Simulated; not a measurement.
# FeSi2: where the electrons are, part 2 of 2

Aim: see in FeSi2 how the density differs from that of free atoms, which states sit where, how the density follows a moved atom, how the functional moves the density and how expansion changes the bonding charge. The geometry is as listed and is not relaxed.

DFT PBE, scalar-relativistic, plane waves, PAW. The steps go on from the part before.

**5. Moving Si3 by 0.10 Å**

The shift is (0.016, 0.090, 0.041) Å; all periodic copies of the atom move with it.

input.yaml reads:

```yaml
crystal:
  lattice:
    - [2.684, 0.0, 0.0]
    - [0.0, 2.684, 0.0]
    - [0.0, 0.0, 5.128]
  atoms:
    - { symbol: Fe, position: [0.0, 0.0, 0.0], spin: 0.07 }
    - { symbol: Si, position: [0.5, 0.5, 0.27] }
    - { symbol: Si, position: [0.5060339006, 0.5335095748, 0.737917828] }
magnetization:
  spin_polarized: true
basis:
  ecutwfc: 500
  fft_grid_basis: typed
kpoints:
  mp_grid: { grid: [12, 12, 8] }
hamiltonian:
  xc: pbe
  pseudopotentials: { kind: paw }
scf:
  occupations: { method: gaussian, width: 0.05 }
output:
  forces: true
  stress: true
  eigenvalues: true
  bader: true
  write_density: true
  volumetric_format: npy
  populations: true
```

Started as:

```bash
$ dft run input.yaml --threads 2 --pin off --max-ram 4096MiB --backend cpu --events-out ev --progress --plain --runs-dir out
```

The program printed, shortened:

```text
Warning: RAYON_NUM_THREADS=2 ignored (pool sized by the plan → 2); use --threads N
[...]
Pseudopotentials: kind: paw
Pseudopotential: Fe, paw, valence charge 16, recommended cutoff 420 eV (normal), Fe.paw
Pseudopotential: Si, paw, valence charge 4, recommended cutoff 420 eV (normal), Si.paw
Functional definition: PBE
[...]
Crystal: 3 atoms, lattice volume = 36.941 Å³
Basis set: ecut = 500 eV, 935 PW (Γ), exchange–correlation on 40×40×80 points (8 copies of the dense FFT grid, shifted against one another)
Bands: 17, of which v1, the nominal top of the filled ones, is band 12 counted from 1 (11 counted from 0)
Symmetry: 1 space group operations
Space group: P1 (ITA 1), of the structure as read, at distance tolerance 3.3e-5 Å
Magnetic group: BNS 1.1 (UNI 1), of the structure as read, at distance tolerance 3.3e-5 Å
k-points: 580 of 1152 (time reversal used)
[...]
Starting moments: Σ|m| = 0.07 μB on 1 of 3 sites
[...]
  atom   2  Si     0.01230695     0.06762052     0.93956143
  atom   3  Si    -0.09784191    -0.52737816    -1.30771205
[...]
--- Stress (GPa, compression-positive) ---
        6.038915       0.139523       0.424626
        0.139523       5.869798       2.267287
        0.424626       2.267287       3.022980
  P = ⅓ Tr σ = 4.9772 GPa (49.772 kbar)
--- Band table (eV; the first three rows and the last of 1160) ---
  k-point 0 ↑: bands = ["-72.8392", "-38.9848", "-38.9821", "-38.7825", "0.3547", "5.1176", "6.3862", "10.5829", "12.6431", "12.7205", "12.7814", "13.5776", "18.8987", "18.9140", "20.7638", "21.5932", "22.3619"]
[...]
--- Löwdin populations: 3 sites ---
  site symbol       q [e]    m [muB]
     0     Fe     15.8356     0.0850
     1     Si      3.9179    -0.0033
     2     Si      3.9034    -0.0041
  spilling = 0.014295 (of n_electrons = 24.000000)
--- Bader charges: 3 sites ---
  site symbol  charge [e]  shift [e]    m [muB]
     0     Fe     -0.5714     0.0040     0.0813
     1     Si      0.2479     0.0012    -0.0035
     2     Si      0.3235     0.0028    -0.0040
  estimated error of the sums over rays = 8.3e-4 e
```

Wall time 3.2 min (2 threads of Arm Neoverse N1, shared host); peak memory 1.1 GiB.

Change of the density less the rigid motion of the neutral atom's own density.

About 0.05 e is rearranged in the cell. The largest gain outside the cores, 0.02 e/Å³, lies at the edge of the Fe core regions, and the largest loss, 0.02 e/Å³, 1.1 Å from a Si nucleus.

The force on it changes by 0.83 eV/Å along the move, against it: a stiffness of about 8.3 eV/Å² for this sublattice shift.

**6. The same cell with r2SCAN**

input.yaml reads:

```yaml
crystal:
  lattice:
    - [2.684, 0.0, 0.0]
    - [0.0, 2.684, 0.0]
    - [0.0, 0.0, 5.128]
  atoms:
    - { symbol: Fe, position: [0.0, 0.0, 0.0], spin: 0.07 }
    - { symbol: Si, position: [0.5, 0.5, 0.27] }
    - { symbol: Si, position: [0.5, 0.5, 0.73] }
magnetization:
  spin_polarized: true
basis:
  ecutwfc: 500
  fft_grid_basis: typed
kpoints:
  mp_grid: { grid: [12, 12, 8] }
hamiltonian:
  xc: r2scan
  pseudopotentials: { kind: paw }
scf:
  occupations: { method: gaussian, width: 0.05 }
output:
  forces: true
  stress: true
  eigenvalues: true
  bader: true
  write_density: true
  volumetric_format: npy
  populations: true
```

Started as:

```bash
$ dft run input.yaml --threads 2 --pin off --max-ram 4096MiB --backend cpu --events-out ev --progress --plain --runs-dir out
```

The program printed, shortened:

```text
Warning: RAYON_NUM_THREADS=2 ignored (pool sized by the plan → 2); use --threads N
[...]
Pseudopotentials: kind: paw
Pseudopotential: Fe, paw, valence charge 16, recommended cutoff 500 eV (meta_gga), Fe.paw
Pseudopotential: Si, paw, valence charge 4, recommended cutoff 500 eV (meta_gga), Si.paw
Functional definition: r2SCAN
[...]
Crystal: 3 atoms, lattice volume = 36.941 Å³
Basis set: ecut = 500 eV, 935 PW (Γ), exchange–correlation on 80×80×160 points (64 copies of the dense FFT grid, shifted against one another)
Bands: 17, of which v1, the nominal top of the filled ones, is band 12 counted from 1 (11 counted from 0)
Symmetry: 16 space group operations
Space group: P4/mmm (ITA 123), of the structure as read, at distance tolerance 3.3e-5 Å
Magnetic group: BNS 123.339 (UNI 999), of the structure as read, at distance tolerance 3.3e-5 Å
k-points: 140 of 1152
[...]
Starting moments: Σ|m| = 0.07 μB on 1 of 3 sites
[...]
  atom   3  Si     0.00000000     0.00000000    -0.13787455
[...]
--- Stress (GPa, compression-positive) ---
       -0.324607       0.000000       0.000000
        0.000000      -0.324607       0.000000
        0.000000       0.000000      -2.485586
  P = ⅓ Tr σ = -1.0449 GPa (-10.449 kbar)
--- Band table (eV; the first three rows and the last of 280) ---
  k-point 0 ↑: bands = ["-76.1910", "-40.9862", "-40.9862", "-40.7487", "-0.3928", "4.6496", "5.9040", "10.5243", "12.5455", "12.6552", "12.6552", "13.4537", "19.1958", "19.1958", "21.2089", "21.8257", "22.6131"]
[...]
--- Löwdin populations: 3 sites ---
  site symbol       q [e]    m [muB]
     0     Fe     15.8231     0.1873
     1     Si      3.9128    -0.0113
     2     Si      3.9128    -0.0113
  spilling = 0.014639 (of n_electrons = 24.000000)
--- Bader charges: 3 sites ---
  site symbol  charge [e]  shift [e]    m [muB]
     0     Fe     -0.5383     0.0043     0.1752
     1     Si      0.2692     0.0021    -0.0111
     2     Si      0.2692     0.0021    -0.0111
  estimated error of the sums over rays = 6.8e-4 e
```

It took 59 s on 2 threads of Arm Neoverse N1, shared host; peak memory 0.54 GiB.

Density with r2SCAN less that of the base run, valid outside the PAW spheres.

The difference in a lattice plane of the grid's cell (edges 2.68 and 5.13 Å, at 0.500 of the third edge), which holds Si.

Ten even steps from '0' (-16.72 × 10⁻³ e/Å³) to '9' (18.14 × 10⁻³ e/Å³):
```
555655555655
665543334556
665421012456
665300000356
664200000246
654200000245
554321112345
444455555444
344578987544
345679997654
344578987544
444455555444
554321112345
654200000245
664200000246
665300000356
665421012456
665543334556
555655555655
555666666655
```
Columns run along the first of these edges and rows up along the second, over one cell in 12 and 20 even steps from the bottom left corner. Atoms in the plane (fractional): Si at (0.50, 0.27), Si at (0.50, 0.73).

> How does the change of level move the electrons?

r2SCAN has more density 1.2 Å from a Si nucleus (up to 0.02 e/Å³) and less at the edge of the Fe core regions (by 0.009 e/Å³).
Bader charges are Fe −0.52 and Si +0.26 e with PBE and Fe −0.54 and Si +0.27 e with r2SCAN.

**7. The cell at 112 % of its volume**

Fractional coordinates and the k mesh are kept.

input.yaml reads:

```yaml
crystal:
  lattice:
    - [2.7873308339, 0.0, 0.0]
    - [0.0, 2.7873308339, 0.0]
    - [0.0, 0.0, 5.3254219509]
  atoms:
    - { symbol: Fe, position: [0.0, 0.0, 0.0], spin: 0.07 }
    - { symbol: Si, position: [0.5, 0.5, 0.27] }
    - { symbol: Si, position: [0.5, 0.5, 0.73] }
magnetization:
  spin_polarized: true
basis:
  ecutwfc: 500
  fft_grid_basis: typed
kpoints:
  mp_grid: { grid: [12, 12, 8] }
hamiltonian:
  xc: pbe
  pseudopotentials: { kind: paw }
scf:
  occupations: { method: gaussian, width: 0.05 }
output:
  forces: true
  stress: true
  eigenvalues: true
  bader: true
  write_density: true
  volumetric_format: npy
  populations: true
  elf: true
```

Started as:

```bash
$ dft run input.yaml --threads 2 --pin off --max-ram 4096MiB --backend cpu --events-out ev --progress --plain --runs-dir out
```

The program printed, shortened:

```text
Warning: RAYON_NUM_THREADS=2 ignored (pool sized by the plan → 2); use --threads N
[...]
Pseudopotentials: kind: paw
Pseudopotential: Fe, paw, valence charge 16, recommended cutoff 420 eV (normal), Fe.paw
Pseudopotential: Si, paw, valence charge 4, recommended cutoff 420 eV (normal), Si.paw
Functional definition: PBE
[...]
Crystal: 3 atoms, lattice volume = 41.374 Å³
Basis set: ecut = 500 eV, 1011 PW (Γ), exchange–correlation on 48×48×80 points (8 copies of the dense FFT grid, shifted against one another)
Bands: 17, of which v1, the nominal top of the filled ones, is band 12 counted from 1 (11 counted from 0)
Symmetry: 16 space group operations
Space group: P4/mmm (ITA 123), of the structure as read, at distance tolerance 3.5e-5 Å
Magnetic group: BNS 123.339 (UNI 999), of the structure as read, at distance tolerance 3.5e-5 Å
k-points: 140 of 1152
[...]
Starting moments: Σ|m| = 0.07 μB on 1 of 3 sites
[...]
  atom   3  Si     0.00000000     0.00000000     0.07563693
[...]
--- Stress (GPa, compression-positive) ---
      -12.475161       0.000000       0.000000
        0.000000     -12.475161       0.000000
        0.000000       0.000000     -16.992294
  P = ⅓ Tr σ = -13.9809 GPa (-139.809 kbar)
--- Band table (eV; the first three rows and the last of 280) ---
  k-point 0 ↑: bands = ["-74.5746", "-40.7202", "-40.7202", "-40.4941", "-0.5884", "3.6756", "5.2273", "9.3113", "11.0504", "11.1306", "11.1306", "11.8678", "16.5434", "16.5434", "18.3148", "19.4749", "20.1322"]
[...]
--- Löwdin populations: 3 sites ---
  site symbol       q [e]    m [muB]
     0     Fe     15.7550     0.1932
     1     Si      3.9654    -0.0102
     2     Si      3.9654    -0.0102
  spilling = 0.013093 (of n_electrons = 24.000000)
--- Bader charges: 3 sites ---
  site symbol  charge [e]  shift [e]    m [muB]
     0     Fe     -0.2883     0.0021     0.1863
     1     Si      0.1442     0.0011    -0.0104
     2     Si      0.1442     0.0011    -0.0104
  estimated error of the sums over rays = 7.1e-4 e
```

Run time: 37 s. Hardware: 2 threads of Arm Neoverse N1, shared host; peak memory 0.48 GiB.

Deformation density at this volume.

Deformation density in a lattice plane of the grid's cell (edges 2.79 and 5.33 Å, at 0.500 of the third edge), which holds Si.

Ten even steps from ' ' (-91.56 × 10⁻³ e/Å³) to '@' (174.19 × 10⁻³ e/Å³):
```
======----::::::----====
======--::......::--====
======--::      ::--====
++====::..      ..::====
====--......::......--==
----::    ..::..    ::--
--::......::--::......::
::::::::--++**++--::::::
::::--==**##%%##**==--::
::----++##@@@@@@##++----
::::--==**##%%##**==--::
::::::::--++**++--::::::
--::......::--::......::
----::    ..::..    ::--
====--......::......--==
++====::..      ..::====
======--::      ::--====
======--::......::--====
======----::::::----====
----------::::::--------
```
Columns run along the first of these edges and rows up along the second, over one cell in 12 and 20 even steps from the bottom left corner. Atoms in the plane (fractional): Si at (0.50, 0.27), Si at (0.50, 0.73).

- Fe–Si (2.44 Å): Δρ is +0.05 e/Å³ at the midpoint.
- Si–Si (2.45 Å): Δρ is +0.17 e/Å³ at the midpoint, where it peaks: covalent bond charge.
- Outside the cores the largest gain is 0.17 e/Å³, 1.2 Å from a Si nucleus, and the largest loss 0.07 e/Å³, at the edge of the Si core regions.
- The rearranged charge, half the integral of |Δρ|, is about 0.21 e an atom.
- Bader charges: Fe −0.29 and Si +0.14 e.

**8. Outcome**

This closing draws on all 2 parts.

```
                          quantity                                                    value
                   gap on the mesh                                             none (metal)
                          pressure                                                  3.6 GPa
                     Bader charges                                     Fe -0.52, Si +0.26 e
                            moment                                             0.06 μB/cell
     the states at the Fermi level                            Fe 3d (75 %) and Si 3p (20 %)
stiffness against the shift of Si3                                                8.3 eV/Å²
                       with r2SCAN            gap none (metal), -1.0 GPa, 59 s against 42 s
                   at 112 % volume  -14.0 GPa, gap none (metal), Bader Fe -0.29, Si +0.14 e
```

r2SCAN has more density 1.2 Å from a Si nucleus (up to 0.02 e/Å³) and less at the edge of the Fe core regions (by 0.009 e/Å³). Fe–Si goes from 2.35 to 2.44 Å with the volume, and the deformation density at its midpoint from +0.06 to +0.05 e/Å³.
